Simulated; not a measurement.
# TiFe: an energy map of one atom, part 2 of 2

This session takes TiFe and sets out to map the energy of atom 2 (Fe) over a plane.

DFT PBEsol, scalar-relativistic, plane waves, PAW. The steps go on from the part before.

**7. Point p = -0.450, q = -0.225**

Contents of input.yaml:

```yaml
crystal:
  lattice:
    - [2.976, 0.0, 0.0]
    - [0.0, 2.976, 0.0]
    - [0.0, 0.0, 2.976]
  atoms:
    - { symbol: Ti, position: [0.5, 0.5, 0.5] }
    - { symbol: Fe, position: [-0.1069213883, -0.1069213883, -0.0756048387], spin: 0.14 }
basis:
  ecutwfc: 420
kpoints:
  mp_grid: { grid: [16, 16, 16] }
hamiltonian:
  xc: pbesol
scf:
  occupations: { method: gaussian, width: 0.15 }
output:
  forces: true
  stress: true
  eigenvalues: true
  populations: true
magnetization:
  spin_polarized: true
```

The run is started by

```console
dft run input.yaml --threads 1 --pin off --max-ram 2560MiB --backend cpu --events-out ev --progress --plain --runs-dir out
```

Output:

```text
Warning: RAYON_NUM_THREADS=1 ignored (pool sized by the plan → 1); use --threads N
Engine: dft, aarch64-unknown-linux-gnu
Pseudopotentials: kind: paw
Pseudopotential: Ti, paw, valence charge 12, recommended cutoff 420 eV (normal), Ti.paw
Pseudopotential: Fe, paw, valence charge 16, recommended cutoff 420 eV (normal), Fe.paw
Functional definition: PBEsol
  exchange = pbesol_x
  correlation = pbesol_c
Crystal: 2 atoms, lattice volume = 26.357 Å³
Basis set: ecut = 420 eV, 485 PW (Γ), exchange–correlation on 40×40×40 points (8 copies of the dense FFT grid, shifted against one another)
Bands: 19, of which v1, the nominal top of the filled ones, is band 14 counted from 1 (13 counted from 0)
Symmetry: 2 space group operations
Space group: Cm (ITA 8), of the structure as read, at distance tolerance 3.0e-5 Å
Magnetic group: BNS 8.32 (UNI 39), of the structure as read, at distance tolerance 3.0e-5 Å
k-points: 1098 of 4096 (time reversal used)
Non-local potential: Ti, projectors of the file, l = 0: 3, l = 1: 2, l = 2: 3, l = 3: 1
Non-local potential: Fe, projectors of the file, l = 0: 3, l = 1: 2, l = 2: 3, l = 3: 1
PAW form: soft (Blöchl's): semilocal exchange-correlation on the pseudo side does not see the compensation charge
PAW frozen core: Ti, regenerated for the run's functional, and the local potential with it (the file was generated under x = pbe(κ = 0.804, μ = 0.2195149727645171), c = pbe(β = 0.06672455060314922))
PAW frozen core: Fe, regenerated for the run's functional, and the local potential with it (the file was generated under x = pbe(κ = 0.804, μ = 0.2195149727645171), c = pbe(β = 0.06672455060314922))
PAW one-centre angular grid: Ti, 590 points (default); XC on 64 Gauss nodes
PAW one-centre angular grid: Fe, 590 points (default); XC on 64 Gauss nodes
Initial density: superposition of atomic densities (chi_scale 0.1, normalization cell)
Starting moments: Σ|m| = 0.14 μB on 1 of 2 sites
Initial wavefunctions: pseudopotential atomic-orbital guess
Functional: x = pbesol(κ = 0.804, μ = 0.12345679012345678), c = pbesol(β = 0.046)
SCF iter   1: F=—  HF=-6922.970073 eV  |F-HF|=—  |Δ(HF+E_count)|=         —  Δρ=7.18e-2 (↑7.18e-2 ↓5.73e-2)  dr2=2.77e0  dr2_m=2.06e-2  M=0.001 μB ∫|m|=0.022 μB  β_m=0.30  ethr=3.10e-3  ⟨swp⟩=3.5  Hψ=158313  notcnv=0
Mixer restart at iter 1: flushing history
preconditioner: auto → none  [metal: Δε(μ)=0.027 eV  Ē_g=4.708 eV  σ=0.150 eV  W_gap=0.10  n_scr=6 (ndim 8)  ℏωp=25.1 eV  f_vac=0.000  D(μ)=0.09/eV (n_scr^D=0)  sad-step TF]
SCF iter   2: F=—  HF=-6921.908021 eV  |F-HF|=—  |Δ(HF+E_count)|=    1.06e0  Δρ=2.97e-2 (↑2.97e-2 ↓2.94e-2)  dr2=7.42e-1  dr2_m=9.90e-3  M=0.002 μB ∫|m|=0.023 μB  β_m=0.34  ethr=3.10e-3  ⟨swp⟩=2.0  Hψ=81161  notcnv=0  defer=969
SCF iter   3: F=—  HF=-6922.326423 eV  |F-HF|=—  |Δ(HF+E_count)|=   4.18e-1  Δρ=1.46e-2 (↑1.46e-2 ↓1.37e-2)  dr2=1.05e-1  dr2_m=4.16e-3  M=0.004 μB ∫|m|=0.025 μB  β_m=0.44  ethr=2.65e-3  ⟨swp⟩=2.2  Hψ=65477  notcnv=0  defer=980
SCF iter   4: F=—  HF=-6922.697546 eV  |F-HF|=—  |Δ(HF+E_count)|=   3.71e-1  Δρ=1.35e-2 (↑1.07e-2 ↓1.35e-2)  dr2=1.86e-1  dr2_m=7.82e-4  M=0.005 μB ∫|m|=0.026 μB  β_m=0.44  ethr=3.74e-4  ⟨swp⟩=2.1  Hψ=73395  notcnv=0  defer=777
SCF iter   5: F=—  HF=-6922.894515 eV  |F-HF|=—  |Δ(HF+E_count)|=   1.97e-1  Δρ=7.35e-3 (↑5.48e-3 ↓7.35e-3)  dr2=5.43e-2  dr2_m=2.61e-4  M=0.005 μB ∫|m|=0.023 μB  β_m=0.72  ethr=3.74e-4  ⟨swp⟩=2.1  Hψ=66894  notcnv=0  defer=704
SCF iter   6: F=—  HF=-6922.998426 eV  |F-HF|=—  |Δ(HF+E_count)|=   1.04e-1  Δρ=3.06e-3 (↑2.39e-3 ↓3.06e-3)  dr2=9.69e-3  dr2_m=3.41e-5  M=0.003 μB ∫|m|=0.017 μB  β_m=0.73  ethr=1.94e-4  ⟨swp⟩=2.1  Hψ=70711  notcnv=0  defer=637
SCF iter   7: F=—  HF=-6923.002674 eV  |F-HF|=—  |Δ(HF+E_count)|=   4.25e-3  Δρ=4.91e-4 (↑4.91e-4 ↓3.00e-4)  dr2=6.12e-5  dr2_m=4.41e-6  M=0.003 μB ∫|m|=0.015 μB  β_m=0.84  ethr=3.46e-5  ⟨swp⟩=1.9  Hψ=59985  notcnv=0  defer=621
SCF iter   8: F=—  HF=-6923.002796 eV  |F-HF|=—  |Δ(HF+E_count)|=   1.21e-4  Δρ=3.22e-4 (↑2.05e-4 ↓3.22e-4)  dr2=1.15e-5  dr2_m=1.42e-5  M=0.002 μB ∫|m|=0.011 μB  β_m=0.83  ethr=2.19e-7  ⟨swp⟩=2.0  Hψ=61768  notcnv=0  defer=620
SCF iter   9: F=—  HF=-6923.002804 eV  |F-HF|=—  |Δ(HF+E_count)|=   8.03e-6  Δρ=2.14e-4 (↑2.14e-4 ↓1.33e-4)  dr2=5.17e-6  dr2_m=6.90e-6  M=0.001 μB ∫|m|=0.008 μB  β_m=0.91  ethr=4.11e-8  ⟨swp⟩=2.3  Hψ=67427  notcnv=0  defer=620
SCF iter  10: F=—  HF=-6923.002810 eV  |F-HF|=—  |Δ(HF+E_count)|=   6.59e-6  Δρ=2.49e-4 (↑2.49e-4 ↓1.28e-4)  dr2=3.23e-5  dr2_m=9.58e-7  M=0.000 μB ∫|m|=0.003 μB  β_m=0.91  ethr=1.85e-8  ⟨swp⟩=2.0  Hψ=61751  notcnv=0  defer=620
SCF iter  11: F=—  HF=-6923.002810 eV  |F-HF|=—  |Δ(HF+E_count)|=   5.21e-7  Δρ=1.88e-4 (↑1.65e-4 ↓1.88e-4)  dr2=3.03e-5  dr2_m=3.50e-8  M=0.000 μB ∫|m|=0.001 μB  β_m=0.68  ethr=1.85e-8  ⟨swp⟩=2.1  Hψ=73501  notcnv=0  defer=620
SCF iter  12: F=—  HF=-6923.002810 eV  |F-HF|=—  |Δ(HF+E_count)|=   3.25e-7  Δρ=6.38e-5 (↑4.97e-5 ↓6.38e-5)  dr2=3.38e-6  dr2_m=1.28e-8  M=0.000 μB ∫|m|=0.001 μB  β_m=0.80  ethr=1.85e-8  ⟨swp⟩=2.0  Hψ=55292  notcnv=0  defer=620
SCF iter  13: F=—  HF=-6923.002810 eV  |F-HF|=—  |Δ(HF+E_count)|=   3.77e-8  Δρ=1.10e-5 (↑7.45e-6 ↓1.10e-5)  dr2=6.74e-8  dr2_m=2.32e-9  M=0.000 μB ∫|m|=0.000 μB  β_m=0.68  ethr=1.21e-8  ⟨swp⟩=2.1  Hψ=51303  notcnv=0  defer=620
SCF iter  14: F=—  HF=-6923.002810 eV  |F-HF|=—  |Δ(HF+E_count)|=   2.05e-8  Δρ=2.09e-6 (↑1.50e-6 ↓2.09e-6)  dr2=2.33e-9  dr2_m=1.14e-10  M=0.000 μB ∫|m|=0.000 μB  β_m=0.73  ethr=2.41e-10  ⟨swp⟩=2.1  Hψ=56194  notcnv=0  defer=620
SCF iter  15: F=-6923.002810 eV  HF=-6923.002810 eV  |F-HF|=8.01e-9  |Δ(HF+E_count)|=  2.05e-10  Δρ=2.85e-6 (↑2.83e-6 ↓2.85e-6)  dr2=8.50e-9  dr2_m=6.38e-13  M=-0.000 μB ∫|m|=0.000 μB  ethr=8.31e-12  ⟨swp⟩=2.9  Hψ=124234  notcnv=0
SCF 1 converged in 15 iterations: F = -6923.002810 eV  dr2 = 8.50e-9
Starting moments: Σ|m| = 6 μB on 2 of 2 sites
SCF iter   1: F=—  HF=-6920.942440 eV  |F-HF|=—  |Δ(HF+E_count)|=         —  Δρ=1.94e-1 (↑1.94e-1 ↓1.94e-1)  dr2=3.36e0  dr2_m=8.54e0  M=1.826 μB ∫|m|=1.914 μB  β_m=0.30  ethr=3.10e-3  ⟨swp⟩=3.4  Hψ=154129  notcnv=0
preconditioner: auto → none  [metal: Δε(μ)=0.001 eV  Ē_g=5.301 eV  σ=0.150 eV  W_gap=0.00  n_scr=6 (ndim 8)  ℏωp=25.1 eV  f_vac=0.000  D(μ)=2.61/eV (n_scr^D=32)  sad-step TF]
SCF iter   2: F=—  HF=-6921.612509 eV  |F-HF|=—  |Δ(HF+E_count)|=   6.70e-1  Δρ=1.67e-1 (↑1.67e-1 ↓1.10e-1)  dr2=1.31e0  dr2_m=4.38e0  M=1.728 μB ∫|m|=1.952 μB  β_m=0.30  ethr=3.10e-3  ⟨swp⟩=2.7  Hψ=80972  notcnv=0  defer=1122
SCF iter   3: F=—  HF=-6922.053076 eV  |F-HF|=—  |Δ(HF+E_count)|=   4.41e-1  Δρ=1.43e-1 (↑1.10e-1 ↓1.43e-1)  dr2=1.98e0  dr2_m=3.61e0  M=1.130 μB ∫|m|=1.677 μB  β_m=0.30  ethr=3.10e-3  ⟨swp⟩=2.3  Hψ=66595  notcnv=0  defer=1122
SCF iter   4: F=—  HF=-6922.270973 eV  |F-HF|=—  |Δ(HF+E_count)|=   2.18e-1  Δρ=9.45e-2 (↑9.45e-2 ↓8.18e-2)  dr2=2.42e-1  dr2_m=1.82e0  M=1.056 μB ∫|m|=1.810 μB  β_m=0.30  ethr=3.10e-3  ⟨swp⟩=2.0  Hψ=68017  notcnv=0  defer=1156
WARN: the starting moments were not kept: the SCF closed with an absolute magnetisation of 2.5e-6 μB, where they sum to 0.14 μB in size (1 site). That is at most 0.1 of that sum. Measured as dr2_m measures the in/out step, that magnetisation stands 5.8e-12 eV from none, at or under the dr2_threshold of 1.0e-7 eV: it is no larger than a step whose dr2_m would equal this threshold. The system may hold no moment; this SCF shows only that its start led to no more than that. To try another start: raise the starting moments (crystal.atoms[].spin, magnetization.per_species, magnetization.initial_magnetization, or on a non-collinear deck that types none of these the spinor_matrix: blocks that start its atoms; where the total moment is fixed, keep their sum and leave initial_magnetization as it is; typed ones take the place of any that the run laid by itself, positive ones on a crystal's lanthanoids without a Hubbard term where scf.initial_density.shell_occupations: [] is typed) or, if the notice of its spin-set hold's release reads "site moments contracting" or "site moments show no strong build", lengthen the hold (scf.mixing.spin_hold: { on: { confirm: 4 } }). Each may lead to a state that holds a moment. A second SCF, from the converged charge density, with the starting moments and any scf.initial_density.shell_occupations laid on it anew, would have followed, and was not run: the deck does not ask for one (magnetization.retry_lost_moments is false, the default). To let it run, set magnetization.retry_lost_moments: true and run the deck again, where that key's refused combinations let it; where memory then withholds it, that run's warning says so.
SCF converged after 15 iterations
Magnetization: -0.0000 μB (14.0000 up, 14.0000 down)
Absolute magnetization: 0.0000 μB (∫|ρ↑−ρ↓|, with the PAW one-centre terms)
Spin contamination: 0.0000 ħ² per cell (⟨S²⟩ above its minimum at these occupations)
Per-site moments (μB) at R_I (Å): [(2.494600224455689e-7, 0.858559290383774), (-1.6343827078286231e-6, 0.858559290383774)]
Free energy (F): -6923.002810 eV
Harris-Foulkes:  -6923.002810 eV  (|F-HF|=8.01e-9)
Internal energy: -6922.994168 eV  (E = F + TS)
E sigma→0 (E₀):  -6922.998489 eV
Entropy (-TS):   -0.008642 eV (-4.321 meV/atom)
Fermi energy:    16.814294 eV
--- Per-component energies (eV) ---
  E_band       = -355.026485
  E_kinetic    = 633.968438
  E_local      = -3084.905195  (includes V_loc(G=0)·N_el)
  E_nonlocal   = 226.099033
  E_hartree    = 1308.017164
  E_xc         = -216.350366
  E_vxc        = -276.318381  (∫ρ·V_xc dr)
  E_paw        = -2358.013659  (= ΣΔE_a)
  E_vpaw       = -469.901227  (= ΣTr[D̂ρ^β])
  E_aug_tail   = 0.001067  (compensation charges beyond the density's cutoff)
  E_ewald      = -3432.129235
  E_core_change = 0.318586  (= ΣΔE_core)
  E_smearing   = -0.008642  (= −TS)
  E_closure    = 0.000000  (closes the sum)
  Σ components = -6923.002810   (vs F -6923.002810, Δ=0.00e0)
--- Forces (eV/Å), atoms counted from 1 ---
  atom   1  Ti    -1.89155846    -1.89155846    -1.45781343
  atom   2  Fe     1.89159350     1.89159350     1.45784052
  max |Σ_I F_I| component: 3.50e-5 eV/Å
--- Stress (GPa, compression-positive) ---
        1.933223       3.921348       3.278906
        3.921348       1.933223       3.278906
        3.278907       3.278907       3.879771
  P = ⅓ Tr σ = 2.5821 GPa (25.821 kbar)
--- Band table (eV; the first three rows and the last of 2196) ---
  k-point 0 ↑: bands = ["-69.6810", "-39.5849", "-36.0044", "-35.8389", "-35.8181", "-15.8313", "-15.7994", "-15.7933", "9.5868", "13.0656", "13.2964", "15.2829", "16.0720", "16.0945", "17.6376", "18.0269", "19.6782", "19.7622", "20.7143"]
  k-point 1 ↑: bands = ["-69.6808", "-39.5841", "-36.0047", "-35.8394", "-35.8180", "-15.8348", "-15.8018", "-15.7983", "9.6664", "13.1094", "13.3093", "15.2806", "16.0607", "16.0746", "17.5989", "18.0383", "19.6893", "19.7492", "20.6393"]
  k-point 2 ↑: bands = ["-69.6805", "-39.5820", "-36.0056", "-35.8409", "-35.8176", "-15.8577", "-15.8127", "-15.7952", "9.9017", "13.2330", "13.3473", "15.2763", "15.9552", "16.0804", "17.5162", "18.0656", "19.6944", "19.7013", "20.4605"]
  k-point 1097 ↓: bands = ["-69.6713", "-39.4811", "-36.0484", "-35.8745", "-35.8528", "-16.0744", "-16.0425", "-16.0353", "14.5606", "14.6514", "14.7841", "15.1781", "15.4069", "15.7288", "16.8284", "16.8565", "20.4097", "20.4173", "22.8451"]
--- Löwdin populations: 2 sites ---
  site symbol       q [e]    m [muB]
     0     Ti     11.7313     0.0000
     1     Fe     15.9861    -0.0000
  spilling = 0.010093 (of n_electrons = 28.000000)
Error: SIGTERM received: cancelled ahead of the end of the searches for a lower state and the checks behind the self-consistent cycle: the result that stood is reported, with what was made of it, and may lie above the state on which the run would have ended. A resume of <dir> goes on from the state saved last, or from a result that was left at `state.next`, and makes the searches and checks that nothing else bars: give the resume the same folder of runs
Name the folder of runs with --runs-dir
```

Wall time 4.3 min (1 thread of Arm Neoverse V1, shared host).


**8. The scan collected**

```csv
point,energy above the reference (meV/cell),pressure (GPa),largest force (eV/Å)
"p = -0.450, q = -0.450",1127.8,10.8,4.31
"p = -0.450, q = 0.000",476.8,-0.7,2.39
"p = 0.000, q = -0.450",454.3,-1.9,2.10
```

**9. Summary of results**

The summary covers parts 1 to 2.

```
         quantity                                      value
  points finished                                          3
costliest of them  1127.8 meV/cell at p = -0.450, q = -0.450
```

These few points are not enough to trace the curve.
